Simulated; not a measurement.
# BAs: response to strain

Aim: deform BAs (equal xx and yy strain of -1 %) and compute stress, forces and field gradients with LAPW, PAW and all-electron datasets made for the crystal.

Program: an electronic-structure code. Level of theory: DFT LDA, scalar-relativistic. These are calculated values, not measurements.

## (1) The system as given

It takes space group F-43m (No. 216, cubic). The conventional cell has a = 4.777 Å, b = 4.777 Å, c = 4.777 Å, α = 90.00°, β = 90.00°, γ = 90.00°. B (site symmetry -43m) has 4 As at 2.07 Å as nearest neighbours. As (site symmetry -43m) is surrounded by 4 B at 2.07 Å.

As a file:

```cif
data_structure
_symmetry_space_group_name_H-M 'F-43m'
_symmetry_Int_Tables_number 216
_cell_length_a 4.7770
_cell_length_b 4.7770
_cell_length_c 4.7770
_cell_angle_alpha 90.000
_cell_angle_beta 90.000
_cell_angle_gamma 90.000
_cell_volume 109.01
loop_
_atom_site_label
_atom_site_type_symbol
_atom_site_symmetry_multiplicity
_atom_site_Wyckoff_symbol
_atom_site_fract_x
_atom_site_fract_y
_atom_site_fract_z
_atom_site_occupancy
B1 B 4 a 0.00000 0.00000 0.00000 1
As1 As 4 c 0.25000 0.25000 0.25000 1
```

The file gives the conventional cell by its symmetry; the runs use the cell typed in the input.

Atoms are numbered in the order of the input: B1, As2.

## (2) After the deformation

Space group F-43m before, I-4m2 after.

## (3) LAPW, all electrons

Contents of input.yaml:

```yaml
crystal:
  lattice:
    - [0.0, 2.364615, 2.3885]
    - [2.364615, 0.0, 2.3885]
    - [2.364615, 2.364615, 0.0]
  atoms:
    - { symbol: B, position: [0.0, 0.0, 0.0] }
    - { symbol: As, position: [0.75, 0.75, 0.75] }
kpoints:
  mp_grid: { grid: [15, 15, 15] }
  band_path:
    path:
      - [0.0, 0.0, 0.0]
      - [0.5, 0.0, 0.5]
      - [0.75, 0.25, 0.5]
      - [0.5, 0.5, 0.5]
      - [0.0, 0.0, 0.0]
      - [0.5, 0.5, 0.0]
      - [0.6274875, 0.6274875, 0.254975]
      - [0.3725125, 0.3725125, 0.745025]
      - [0.0, 0.0, 0.0]
    npoints: 5
scf:
  occupations: { method: fermi_dirac, width: 0.03 }
hamiltonian:
  xc: lda
  pseudopotentials: { kind: all_electron, lapw: { basis_error: 0.00025 } }
output:
  forces: true
  stress: true
  eigenvalues: true
```

Run with:

```bash
dft run input.yaml --threads 1 --pin off --max-ram 3072MiB --backend cpu --events-out ev --progress --plain --runs-dir out
```

What it wrote, cut to the lines that bear on the results:

```text
LAPW: plane waves up to 10.005 Å⁻¹, error target 2.5e-4 eV per atom; small_component_spin mean_spin; B in spheres of 0.856 Å, 5 of its electrons in bands, Dirac shells []; As in spheres of 1.199 Å, 23 of its electrons in bands, Dirac shells []
[...]
Pseudopotentials: kind: all_electron
Pseudopotential: B, LAPW, valence charge 5, Koelling and Harmon's equation, gaussian nucleus
Pseudopotential: As, LAPW, valence charge 23, Koelling and Harmon's equation, gaussian nucleus
Functional definition: SPW92
[...]
Crystal: 2 atoms, lattice volume = 26.710 Å³
Basis set: ecut = 381.34339037288265 eV, 459 PW (Γ), exchange–correlation at level 2
Bands: 18, of which v1, the nominal top of the filled ones, is band 14 counted from 1 (13 counted from 0)
Symmetry: 8 space group operations
Space group: I-4m2 (ITA 119), of the structure as read, at distance tolerance 3.0e-5 Å
k-points: 288 of 3375 (time reversal used)
[...]
SCF iter   1: F=—  HF=-62112.484964 eV  |F-HF|=—  |Δ(HF+E_count)|=         —  Δρ=7.49e-2  dr2=1.97e0  ethr=7.02e-3  ⟨swp⟩=2.0  Hψ=34397  notcnv=0
[...]
the basis was enlarged: its passes take 132.8 KiB over the memory plan, 1 of 1 planned eigensolver slots
[...]
SCF iter   7: F=-62111.744981 eV  HF=-62111.744981 eV  |F-HF|=1.75e-10  |Δ(HF+E_count)|=   8.42e-8  Δρ=2.83e-6  dr2=1.10e-9  ethr=2.57e-9  ⟨swp⟩=2.0  Hψ=13536  notcnv=0
[...]
NSCF: frozen V_eff on 41 k-points
SCF converged after 7 iterations
Free energy (F): -62111.744981 eV
[...]
E sigma→0 (E₀):  -62111.744981 eV
Fermi energy:    12.322003 eV
[...]
--- Forces (eV/Å), atoms counted from 1 ---
  atom   1  B     -0.00000000    -0.00000000     0.00000000
  atom   2  As     0.00000000     0.00000000    -0.00000000
[...]
--- Stress (GPa, compression-positive) ---
       -0.460159      -0.000000       0.000000
       -0.000000      -0.460159       0.000000
        0.000000       0.000000      -2.628058
  P = ⅓ Tr σ = -1.1828 GPa (-11.828 kbar)
--- Band table (eV; the first three rows and the last of 288) ---
  k-point 0: bands = ["-172.6247", "-159.7679", "-116.5433", "-116.5433", "-116.5420", "-24.1341", "-24.1329", "-24.1329", "-24.1083", "-24.1077", "-3.7912", "11.7140", "11.8136", "11.8136", "15.0405", "15.0405", "15.1049", "16.6863"]
[...]
```

Run time: 75 s. Hardware: 1 thread of Arm Neoverse V2, shared host; peak memory 0.69 GiB.

This run gives: pressure -1.18 GPa; gap 1.04 eV, indirect from Γ to Γ–X.

## (4) PAW on the default files

Contents of input.yaml:

```yaml
crystal:
  lattice:
    - [0.0, 2.364615, 2.3885]
    - [2.364615, 0.0, 2.3885]
    - [2.364615, 2.364615, 0.0]
  atoms:
    - { symbol: B, position: [0.0, 0.0, 0.0] }
    - { symbol: As, position: [0.75, 0.75, 0.75] }
kpoints:
  mp_grid: { grid: [15, 15, 15] }
scf:
  occupations: { method: fermi_dirac, width: 0.03 }
hamiltonian:
  xc: lda
  pseudopotentials: { kind: paw }
output:
  forces: true
  stress: true
  eigenvalues: true
  efg: { contact_densities: true }
```

Run with:

```bash
dft run input.yaml --threads 1 --pin off --max-ram 3072MiB --backend cpu --events-out ev --progress --plain --runs-dir out
```

What it wrote:

```text
Engine: dft
Pseudopotentials: kind: paw
Pseudopotential: B, paw, valence charge 3, recommended cutoff 420 eV (normal)
Pseudopotential: As, paw, valence charge 15, recommended cutoff 420 eV (normal)
[... 1 set-up line as earlier in the session ...]
  exchange = slater_x
  correlation = pw_c
Crystal: 2 atoms, lattice volume = 26.710 Å³
Basis set: ecut = 420 eV, 531 PW (Γ)
Bands: 13, of which v1, the nominal top of the filled ones, is band 9 counted from 1 (8 counted from 0)
[... 2 set-up lines as earlier in the session ...]
k-points: 288 of 3375 (time reversal used)
Non-local potential: B, projectors of the file, l = 0: 2, l = 1: 2, l = 2: 1
Non-local potential: As, projectors of the file, l = 0: 2, l = 1: 2, l = 2: 3, l = 3: 1
PAW form: soft (Blöchl's): semilocal exchange-correlation on the pseudo side does not see the compensation charge
PAW frozen core: B, regenerated for the run's functional, and the local potential with it (the file was generated under x = pbe(κ = 0.804, μ = 0.2195149727645171), c = pbe(β = 0.06672455060314922))
PAW frozen core: As, regenerated for the run's functional, and the local potential with it (the file was generated under x = pbe(κ = 0.804, μ = 0.2195149727645171), c = pbe(β = 0.06672455060314922))
PAW one-centre angular grid: B, 110 points (default); XC on 64 Gauss nodes
PAW one-centre angular grid: As, 590 points (default); XC on 64 Gauss nodes
Initial density: superposition of atomic densities (neutral atoms: chi_scale 0, normalization atom), corrected by the library's trained network
Initial wavefunctions: pseudopotential atomic-orbital guess
Functional: x = slater, c = lda
SCF iter   1: F=—  HF=-4923.531829 eV  |F-HF|=—  |Δ(HF+E_count)|=         —  Δρ=7.24e-3  dr2=1.39e-2  ethr=1.77e-3  ⟨swp⟩=5.9  Hψ=21203  notcnv=0
preconditioner: auto → none  [insulator: Δε(μ)=1.029 eV  Ē_g=12.510 eV  σ=0.030 eV  W_gap=1.00  n_scr=8 (ndim 8)  ℏωp=20.3 eV  f_vac=0.000  D(μ)=0.00/eV (n_scr^D=0)  ε∞_Penn≈3.6]
SCF iter   2: F=—  HF=-4923.527435 eV  |F-HF|=—  |Δ(HF+E_count)|=   4.39e-3  Δρ=2.15e-3  dr2=6.85e-4  ethr=7.70e-5  ⟨swp⟩=2.0  Hψ=7318  notcnv=0
SCF iter   3: F=—  HF=-4923.527124 eV  |F-HF|=—  |Δ(HF+E_count)|=   3.12e-4  Δρ=1.04e-3  dr2=1.21e-4  ethr=3.81e-6  ⟨swp⟩=2.0  Hψ=7330  notcnv=0
SCF iter   4: F=—  HF=-4923.527101 eV  |F-HF|=—  |Δ(HF+E_count)|=   2.24e-5  Δρ=3.93e-4  dr2=1.58e-5  ethr=6.73e-7  ⟨swp⟩=1.0  Hψ=3744  notcnv=0
SCF iter   5: F=—  HF=-4923.527097 eV  |F-HF|=—  |Δ(HF+E_count)|=   3.98e-6  Δρ=7.20e-5  dr2=5.55e-7  ethr=8.76e-8  ⟨swp⟩=2.2  Hψ=6054  notcnv=0
SCF iter   6: F=-4923.527097 eV  HF=-4923.527097 eV  |F-HF|=6.00e-11  |Δ(HF+E_count)|=   4.04e-8  Δρ=6.15e-6  dr2=3.39e-9  ethr=5.56e-10  ⟨swp⟩=4.3  Hψ=12823  notcnv=0
SCF 1 converged in 6 iterations: F = -4923.527097 eV  dr2 = 3.39e-9
SCF converged after 6 iterations
Free energy (F): -4923.527097 eV
Harris-Foulkes:  -4923.527097 eV  (|F-HF|=6.00e-11)
Internal energy: -4923.527097 eV  (E = F + TS)
E sigma→0 (E₀):  -4923.527097 eV
Fermi energy:    11.703484 eV
--- Per-component energies (eV) ---
  E_band       = -211.383787
  E_kinetic    = 153.496469
  E_local      = -1685.344211  (includes V_loc(G=0)·N_el)
  E_nonlocal   = -651.933987
  E_hartree    = 934.771649
  E_xc         = -111.402019
  E_vxc        = -118.332828  (∫ρ·V_xc dr)
  E_paw        = -1827.849469  (= ΣΔE_a)
  E_vpaw       = 221.187504  (= ΣTr[D̂ρ^β])
  E_aug_tail   = 0.000008  (compensation charges beyond the density's cutoff)
  E_ewald      = -1737.386602
  E_core_change = 2.121064  (= ΣΔE_core)
  E_smearing   = -0.000000  (= −TS)
  E_closure    = 0.000000  (closes the sum)
  Σ components = -4923.527097   (vs F -4923.527097, Δ=0.00e0)
--- Forces (eV/Å), atoms counted from 1 ---
  atom   1  B     -0.00000000     0.00000000     0.00000000
  atom   2  As    -0.00000000     0.00000000     0.00000000
  max |Σ_I F_I| component: 3.96e-16 eV/Å
--- Stress (GPa, compression-positive) ---
       -0.461197       0.000000       0.000000
        0.000000      -0.461197       0.000000
        0.000000       0.000000      -2.628609
  P = ⅓ Tr σ = -1.1837 GPa (-11.837 kbar)
--- PAW observables at the nuclei: V_zz in 10²¹ V/m², potentials from the cell's mean, atoms counted from 1 ---
  atom   1  B  V_zz =    +0.011540   η = 0.0000   by run symmetry: allowed
            electrostatic potential = -327.112688 V   contact ρ = 475.527561 e/Å³
  atom   2  As V_zz =    +0.123996   η = 0.0000   by run symmetry: allowed
            electrostatic potential = -4516.559237 V   contact ρ = 234334.458676 e/Å³
--- Band table (eV; the first three rows and the last of 288) ---
  k-point 0: bands = ["-24.7674", "-24.7660", "-24.7660", "-24.7422", "-24.7415", "-4.4119", "11.0964", "11.1959", "11.1959", "14.4211", "14.4211", "14.4855", "16.0659"]
  k-point 1: bands = ["-24.7671", "-24.7658", "-24.7657", "-24.7422", "-24.7414", "-4.3377", "10.4468", "10.9830", "11.0485", "14.5683", "14.6171", "14.6730", "16.4573"]
  k-point 2: bands = ["-24.7663", "-24.7651", "-24.7647", "-24.7421", "-24.7413", "-4.1165", "8.9887", "10.6300", "10.7052", "14.5788", "15.0771", "15.1115", "17.4131"]
  k-point 287: bands = ["-24.7722", "-24.7495", "-24.7493", "-24.7475", "-24.7362", "-0.2324", "2.6163", "6.7719", "7.1192", "12.6547", "13.0602", "22.3992", "22.4177"]
```

Run time: 8 s. Hardware: 1 thread of Arm Neoverse V2, shared host; peak memory 0.42 GiB.

This run gives: pressure -1.18 GPa; gap on the k mesh 1.04 eV (an odd mesh misses the zone boundary); Vzz B1 0.01 (η = 0.00), As2 0.12 (η = 0.00) (10²¹ V/m²).

## (5) All-electron PAW on datasets made for the crystal

input.yaml, as its differences from that of step 4:

```diff
@@ -14,3 +14,3 @@
   xc: lda
-  pseudopotentials: { kind: paw }
+  pseudopotentials: { kind: all_electron, datasets: crystal }
 output:
```

Run with:

```bash
dft run input.yaml --threads 1 --pin off --max-ram 3072MiB --backend cpu --events-out ev --progress --plain --runs-dir out
```

What it wrote, cut to the lines that bear on the results:

```text
[...]
[... 1 set-up line as earlier in the session ...]
Pseudopotential: B, paw, valence charge 3, recommended cutoff 260 eV (normal), Koelling and Harmon's equation, gaussian nucleus
Pseudopotential: As, paw, valence charge 15, recommended cutoff 260 eV (normal), Koelling and Harmon's equation, gaussian nucleus
[... 1 set-up line as earlier in the session ...]
[...]
Crystal: 2 atoms, lattice volume = 26.710 Å³
Basis set: ecut = 260 eV, 259 PW (Γ)
Bands: 8, of which v1, the nominal top of the filled ones, is band 4 counted from 1 (3 counted from 0)
[... 2 set-up lines as earlier in the session ...]
k-points: 288 of 3375 (time reversal used)
[...]
SCF iter   1: F=—  HF=-62112.260484 eV  |F-HF|=—  |Δ(HF+E_count)|=         —  Δρ=7.82e-2  dr2=2.00e0  ethr=2.71e-2  ⟨swp⟩=3.0  Hψ=15027  notcnv=0
[...]
--- Forces (eV/Å), atoms counted from 1 ---
  atom   1  B     -0.00000000     0.00000000     0.00000000
  atom   2  As     0.00000000     0.00000000     0.00000000
[...]
--- Stress (GPa, compression-positive) ---
       -0.459858       0.000000       0.000000
        0.000000      -0.459858       0.000000
        0.000000       0.000000      -2.628007
  P = ⅓ Tr σ = -1.1826 GPa (-11.826 kbar)
  It holds what live shells' own plane waves past their cutoff add
--- PAW observables at the nuclei: V_zz in 10²¹ V/m², potentials from the cell's mean, atoms counted from 1 ---
  atom   1  B  V_zz =    +0.010329   η = 0.0000   by run symmetry: allowed
            electrostatic potential = -325.165243 V   contact ρ = 475.559989 e/Å³
  atom   2  As V_zz =    +0.124860   η = 0.0000   by run symmetry: allowed
            electrostatic potential = -4512.992126 V   contact ρ = 234401.594029 e/Å³
--- Band table (eV; the first three rows and the last of 288) ---
  k-point 0: bands = ["-3.7912", "11.7139", "11.8135", "11.8135", "15.0404", "15.0404"]
[...]
```

Wall time 16 s (1 thread of Arm Neoverse V2, shared host); peak memory 0.54 GiB.

Result: pressure -1.18 GPa; gap on the k mesh 1.04 eV (an odd mesh misses the zone boundary); Vzz B1 0.01 (η = 0.00), As2 0.12 (η = 0.00) (10²¹ V/m²).

## (6) Side by side

Stress (GPa, compression positive):

```tsv
method	xx	yy	zz	yz	xz	xy
LAPW	-0.46	-0.46	-2.63	0.00	0.00	0.00
PAW	-0.46	-0.46	-2.63	0.00	0.00	0.00
crystal datasets	-0.46	-0.46	-2.63	0.00	0.00	0.00
```

```
          method  pressure (GPa)  gap on the k mesh (eV)  Vzz B1 (10²¹ V/m²)  Vzz As2 (10²¹ V/m²)  SCF cycles, all passes
            LAPW           -1.18                    1.04                   –                    –                       7
             PAW           -1.18                    1.04                0.01                 0.12                       6
crystal datasets           -1.18                    1.04                0.01                 0.12                       7
```

## (7) Outcome

| quantity | value |
| --- | --- |
| pressure | LAPW -1.18, PAW -1.18, crystal datasets -1.18 GPa |
| largest shear or deviatoric stress (LAPW) | 1.45 GPa |

The largest part of the stress beyond the pressure is 1.45 GPa in size, in the zz component; the atoms are carried along and not relaxed. No run of the undeformed cell stands beside it, so the pressure holds what the given cell had before the change. PAW: stress within 0.01 GPa of LAPW. Crystal datasets: stress within 0.01 GPa of LAPW.
